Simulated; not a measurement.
# CHGeSi (doublet): correlated methods under varied settings at a displaced geometry (v2)

Aim: run CHGeSi (doublet) at one geometry under a spread of methods and options, and see what each costs and gives.

Computed with an electronic-structure code, Gaussian basis. Level: the settings change from run to run.

19 further runs of the same task are left out: 6 that didn't finish, 13 set aside as unsound or not needed.

## (1) The system

The geometry is a PBE0/def2-TZVP stationary point (not a proven minimum) with its atoms shifted at random (size 0.100 Å). No spin-orbit coupling is included. The filled d shell of Ge may be among the frozen orbitals whatever the setting's name suggests; the logs give the count.

4 atoms, charge 0, spin multiplicity 2.

Atoms are counted from 1 here; the program's logs count them from 0.

Bond lengths: C1–Ge2 1.933 Å, C1–Si3 1.717 Å, C1–H4 1.165 Å, Ge2–Si3 2.510 Å. Angles: Ge2–C1–Si3 86.7°, Ge2–C1–H4 125.3°, Si3–C1–H4 147.5°, C1–Ge2–Si3 43.1°, C1–Si3–Ge2 50.2°.

Geometry (Å):

```
atom    x (Å)    y (Å)    z (Å)
  C1   0.1271  -1.0909  -0.7317
 Ge2  -0.0377   0.0884   0.7908
 Si3   0.0389   0.3189  -1.7078
  H4   0.1220  -2.2546  -0.6847
```

## (2) CASCI(1,2)/STO-3G

Input file in.yaml:

```yaml
crystal:
  periodic: [false, false, false]
  atoms:
    - {symbol: C, position_ang: [0.127130, -1.090924, -0.731664]}
    - {symbol: Ge, position_ang: [-0.037744, 0.088383, 0.790781]}
    - {symbol: Si, position_ang: [0.038876, 0.318850, -1.707800]}
    - {symbol: H, position_ang: [0.121985, -2.254555, -0.684703]}
basis:
  gaussian: {orbitals: STO-3G}
magnetization: {spin_polarized: false, initial_magnetization: 1}
correlation: {active_space: {window: {electrons: 1, orbitals: 2}, fixed_orbitals: true}}
```

On the command line:

```sh
> dft run in.yaml --threads 1 --pin off --events-out ev --progress --plain --max-ram 2393MiB
```

Standard output:

```text
Functional definition: HF
  name "HF"
  cite "Fock, Z. Phys. 61, 126 (1930) doi:10.1007/BF01340294"
  parent pbe
  exchange = exact_x
  correlation = 0
351 factors; integrals over basis functions are off by at most 4.3e-5 eV
mean field evaluation 1: about -64631.3463 eV, gradient 1.2e1 eV
mean field evaluation 2: about -64631.3759 eV, gradient 1.2e1 eV
mean field evaluation 4: about -64632.0044 eV, gradient 1.8e0 eV
mean field evaluation 8: about -64632.0339 eV, gradient 9.9e-4 eV
mean field evaluation 16: about -64631.1030 eV, gradient 2.1e0 eV
mean field -64632.03353960 eV, -2375.1834234144 hartree, gradient 1.3e-6 eV, S^2 0.750000; 1 other end points of the search recorded, 0 dependent functions left out
reference -64632.03353960 eV, -2375.1834234144 hartree; 27, 26 occupied and 6, 7 virtual orbitals, 351 factors
state -64632.03353960 eV, -2375.1834234144 hartree
Total energy: -64632.03353960 eV, -2375.1834234144 hartree
```

Run time: 0.3 s. Hardware: 1 thread of Intel Xeon Platinum 8488C, shared host.

From the report: 2 determinants; active occupations 1.00, 0.00. With so small a space the active step adds no correlation: the energy is the mean field's.

## (3) CISD/def2-mTZVP

Changes to in.yaml since step 2:

```diff
@@ -8,4 +8,4 @@
 basis:
-  gaussian: {orbitals: STO-3G}
+  gaussian: {orbitals: def2-mTZVP}
 magnetization: {spin_polarized: false, initial_magnetization: 1}
-correlation: {active_space: {window: {electrons: 1, orbitals: 2}, fixed_orbitals: true}}
+correlation: {active_space: {ras: {orbitals: [6, 1, 53], electrons: 13, max_holes: 2, max_particles: 2}, fixed_orbitals: true}}
```

Launched as before.

Standard output:

```text
Functional definition: HF
  name "HF"
  cite "Fock, Z. Phys. 61, 126 (1930) doi:10.1007/BF01340294"
  parent pbe
  exchange = exact_x
  correlation = 0
729 factors; integrals over basis functions are off by at most 1.3e-3 eV
mean field evaluation 1: about -65376.5826 eV, gradient 3.3e1 eV
mean field evaluation 2: about -65376.5836 eV, gradient 3.3e1 eV
mean field evaluation 4: about -65379.7006 eV, gradient 3.1e0 eV
mean field evaluation 8: about -65379.7634 eV, gradient 1.4e-1 eV
mean field evaluation 16: about -65379.7607 eV, gradient 3.1e-1 eV
mean field evaluation 32: about -65379.7634 eV, gradient 1.5e-1 eV
mean field -65379.76420468 eV, -2402.6620185261 hartree, gradient 2.1e-6 eV, S^2 0.750000; 3 other end points of the search recorded, 0 dependent functions left out
reference -65379.76420468 eV, -2402.6620185261 hartree; 27, 26 occupied and 53, 54 virtual orbitals, 729 factors
state -65387.22529678 eV, -2402.9362086035 hartree
Total energy: -65387.22529678 eV, -2402.9362086035 hartree
```

Wall time 17 s (1 thread of Intel Xeon Platinum 8488C, shared host).

From the report: 263,046 determinants.

## (4) CISD/STO-3G

Changes to in.yaml since step 3:

```diff
@@ -8,4 +8,4 @@
 basis:
-  gaussian: {orbitals: def2-mTZVP}
+  gaussian: {orbitals: STO-3G}
 magnetization: {spin_polarized: false, initial_magnetization: 1}
-correlation: {active_space: {ras: {orbitals: [6, 1, 53], electrons: 13, max_holes: 2, max_particles: 2}, fixed_orbitals: true}}
+correlation: {active_space: {ras: {orbitals: [11, 1, 6], electrons: 23, max_holes: 2, max_particles: 2}, fixed_orbitals: true}}
```

Same command.

Standard output:

```text
Functional definition: HF
  name "HF"
  cite "Fock, Z. Phys. 61, 126 (1930) doi:10.1007/BF01340294"
  parent pbe
  exchange = exact_x
  correlation = 0
351 factors; integrals over basis functions are off by at most 4.3e-5 eV
mean field evaluation 1: about -64631.3463 eV, gradient 1.2e1 eV
mean field evaluation 2: about -64631.3759 eV, gradient 1.2e1 eV
mean field evaluation 4: about -64632.0044 eV, gradient 1.8e0 eV
mean field evaluation 8: about -64632.0339 eV, gradient 9.9e-4 eV
mean field evaluation 16: about -64631.1030 eV, gradient 2.1e0 eV
mean field -64632.03353960 eV, -2375.1834234144 hartree, gradient 1.3e-6 eV, S^2 0.750000; 1 other end points of the search recorded, 0 dependent functions left out
reference -64632.03353960 eV, -2375.1834234144 hartree; 27, 26 occupied and 6, 7 virtual orbitals, 351 factors
state -64636.29434967 eV, -2375.3400052967 hartree
Total energy: -64636.29434967 eV, -2375.3400052967 hartree
```

Run time: 0.63 s. Hardware: 1 thread of Intel Xeon Platinum 8488C, shared host.

From the report: 11,634 determinants.

## (5) CCSD/cc-pVDZ

Changes to in.yaml since step 4:

```diff
@@ -8,4 +8,5 @@
 basis:
-  gaussian: {orbitals: STO-3G}
+  gaussian: {orbitals: cc-pVDZ}
 magnetization: {spin_polarized: false, initial_magnetization: 1}
-correlation: {active_space: {ras: {orbitals: [11, 1, 6], electrons: 23, max_holes: 2, max_particles: 2}, fixed_orbitals: true}}
+hamiltonian: {xc: {name: PBE0}}
+correlation: {method: ccsd, electrons: outside_noble_gas, diis_vectors: 1}
```

Launched as before.

Standard output, shortened:

```text
Functional definition: PBE0
  name "PBE0"
  cite "Adamo & Barone, J. Chem. Phys. 110, 6158 (1999) doi:10.1063/1.478522"
  cite "Perdew, Burke & Ernzerhof, Phys. Rev. Lett. 77, 3865 (1996) doi:10.1103/PhysRevLett.77.3865"
  parent pbe
[...]
691 factors; integrals over basis functions are off by at most 1.0e-3 eV
[...]
mean field -65433.93014520 eV, -2404.6525801254 hartree, gradient 4.9e-6 eV, S^2 0.750000; 3 other end points of the search recorded, 0 dependent functions left out
[...]
20 core orbitals not correlated: weight in the atoms' cores, before any rotation towards them, 0.999 or more for the frozen orbitals, at most 0.001 for the correlated occupied ones
reference -65378.35517373 eV, -2402.6102375937 hartree; 7, 6 occupied and 37, 38 virtual orbitals, 691 factors
second order -8.10358760 eV of doubles, -0.27568631 eV of singles
cycle   1  -8.34302115 eV  change    3.1e-2 eV  update   9.8e-2
[...]
cycle  19  -8.75409064 eV  change    2.7e-6 eV  update   1.3e-5
Total energy: -65387.10926437 eV, -2402.9319444910 hartree
```

Wall time 7 s (1 thread of Intel Xeon Platinum 8488C, shared host).

From the report: correlation -8.7541 eV; T1 0.017; largest double amplitude 0.09. The orbitals are Kohn-Sham ones, so correlation energy and T1 don't compare with those on Hartree-Fock orbitals.

## (6) CCSD(T) on UHF/cc-pVDZ

Changes to in.yaml since step 5:

```diff
@@ -9,4 +9,5 @@
   gaussian: {orbitals: cc-pVDZ}
-magnetization: {spin_polarized: false, initial_magnetization: 1}
-hamiltonian: {xc: {name: PBE0}}
-correlation: {method: ccsd, electrons: outside_noble_gas, diis_vectors: 1}
+magnetization: {spin_polarized: true, initial_magnetization: 1}
+correlation: {method: ccsd_t, electrons: valence}
+accuracy: high
+scf: {lower_state_search: full}
```

Launched as before.

Standard output, shortened:

```text
Functional definition: HF
  name "HF"
  cite "Fock, Z. Phys. 61, 126 (1930) doi:10.1007/BF01340294"
  parent pbe
[...]
1371 factors; integrals over basis functions are off by at most 4.4e-9 eV
[...]
mean field -65378.95598944 eV, -2402.6323171637 hartree, gradient 3.4e-8 eV, S^2 0.801090; 16 other end points of the search recorded, 0 dependent functions left out
determinant -65378.95598944 eV, -2402.6323171637 hartree, with singles and doubles -65387.80691277 eV, -2402.9575825969 hartree
determinant -65377.20033011 eV, -2402.5677978736 hartree, with singles and doubles -65386.21500935 eV, -2402.8990812251 hartree
determinant -65377.02768536 eV, -2402.5614532960 hartree, with singles and doubles -65385.52304932 eV, -2402.8736521633 hartree
determinant -65376.99484482 eV, -2402.5602464283 hartree, with singles and doubles -65385.72848725 eV, -2402.8812018680 hartree
determinant -65376.19015879 eV, -2402.5306747624 hartree, with singles and doubles -65384.11364456 eV, -2402.8218574935 hartree
15 core orbitals not correlated: weight in the atoms' cores, before any rotation towards them, 1.000 or more for the frozen orbitals, at most 0.000 for the correlated occupied ones
reference -65378.95598944 eV, -2402.6323171637 hartree; 12, 11 occupied and 37, 38 virtual orbitals, 1371 factors
second order -8.07563216 eV of doubles, -0.00000000 eV of singles
cycle   1  -8.85024705 eV  change    6.8e-4 eV  update   2.1e-3
[...]
cycle  24  -8.85095736 eV  change  -8.6e-10 eV  update   1.9e-9
perturbative correction -0.47303272 eV, -0.0173836319 hartree
Total energy: -65388.27997952 eV, -2402.9749674794 hartree
```

Run time: 34 s. Hardware: 1 thread of Intel Xeon Platinum 8488C, shared host; peak memory 0.35 GiB.

From the report: ⟨S²⟩ of the determinant 0.801 (pure doublet: 0.75); correlation -9.3240 eV; T1 0.019; largest double amplitude 0.09.

## (7) CCSD(T) on ROHF/cc-pVDZ

Changes to in.yaml since step 6:

```diff
@@ -9,5 +9,4 @@
   gaussian: {orbitals: cc-pVDZ}
-magnetization: {spin_polarized: true, initial_magnetization: 1}
-correlation: {method: ccsd_t, electrons: valence}
+magnetization: {spin_polarized: false, initial_magnetization: 1}
+correlation: {method: ccsd_t, electrons: outside_noble_gas}
 accuracy: high
-scf: {lower_state_search: full}
```

The command is unchanged.

Standard output, shortened:

```text
Functional definition: HF
  name "HF"
  cite "Fock, Z. Phys. 61, 126 (1930) doi:10.1007/BF01340294"
  parent pbe
[...]
1371 factors; integrals over basis functions are off by at most 4.4e-9 eV
[...]
mean field -65378.81137606 eV, -2402.6270027203 hartree, gradient 3.1e-8 eV, S^2 0.750000; 6 other end points of the search recorded, 0 dependent functions left out
[...]
determinant -65378.81137606 eV, -2402.6270027203 hartree, with singles and doubles -65387.31784779 eV, -2402.9396097905 hartree
determinant -65376.95551182 eV, -2402.5588009674 hartree, with singles and doubles -65385.07711035 eV, -2402.8572642085 hartree
determinant -65376.93535942 eV, -2402.5580603803 hartree, with singles and doubles -65385.71487365 eV, -2402.8807015774 hartree
determinant -65376.69708312 eV, -2402.5493038879 hartree, with singles and doubles -65385.25552798 eV, -2402.8638209353 hartree
20 core orbitals not correlated: weight in the atoms' cores, before any rotation towards them, 0.999 or more for the frozen orbitals, at most 0.001 for the correlated occupied ones
reference -65378.81137606 eV, -2402.6270027203 hartree; 7, 6 occupied and 37, 38 virtual orbitals, 1371 factors
second order -7.71278245 eV of doubles, -0.06008573 eV of singles
cycle   1  -8.50575598 eV  change    7.2e-4 eV  update   2.6e-3
[...]
cycle  24  -8.50652583 eV  change  -1.2e-11 eV  update   1.6e-9
perturbative correction -0.44946479 eV, -0.0165175263 hartree
Total energy: -65387.76736668 eV, -2402.9561293048 hartree
```

Run time: 16 s. Hardware: 1 thread of Intel Xeon Platinum 8488C, shared host.

From the report: correlation -8.9560 eV; T1 0.025; largest double amplitude 0.09.

## (8) The runs in one table

Where basis and cores are those of an earlier UCCSDT(Q)/cc-pVDZ run (-65387.8411 eV), and the state is the same kind, the miss against it is given.

```
                          level         correlated  functions  energy (eV)  from UCCSDT(Q) (meV)    time
              CASCI(1,2)/STO-3G                            33  -64632.0335                         0.3 s
                CISD/def2-mTZVP  outside noble gas         80  -65387.2253                          17 s
                    CISD/STO-3G            valence         33  -64636.2943                        0.63 s
CCSD/cc-pVDZ (on PBE0 orbitals)  outside noble gas         64  -65387.1093                 731.9     7 s
         CCSD(T) on UHF/cc-pVDZ            valence         64  -65388.2800                          34 s
        CCSD(T) on ROHF/cc-pVDZ  outside noble gas         64  -65387.7674                  73.8    16 s
```

## (9) Outcome

| quantity | value |
| --- | --- |
| runs | 6 |
| quickest | CASCI(1,2)/STO-3G, 0.3 s |
| slowest | CCSD(T) on UHF/cc-pVDZ, 34 s |

In words: Total energies in different bases, with other cores or another treatment of relativity can't be set against each other. CCSD(T) on UHF/cc-pVDZ took 113 times as long as CASCI(1,2)/STO-3G; the jobs differ in more than the method. Among the correlated runs with a miss given, it spans +74 to +732 meV. Cores frozen from Kohn-Sham orbitals shift the total energy.
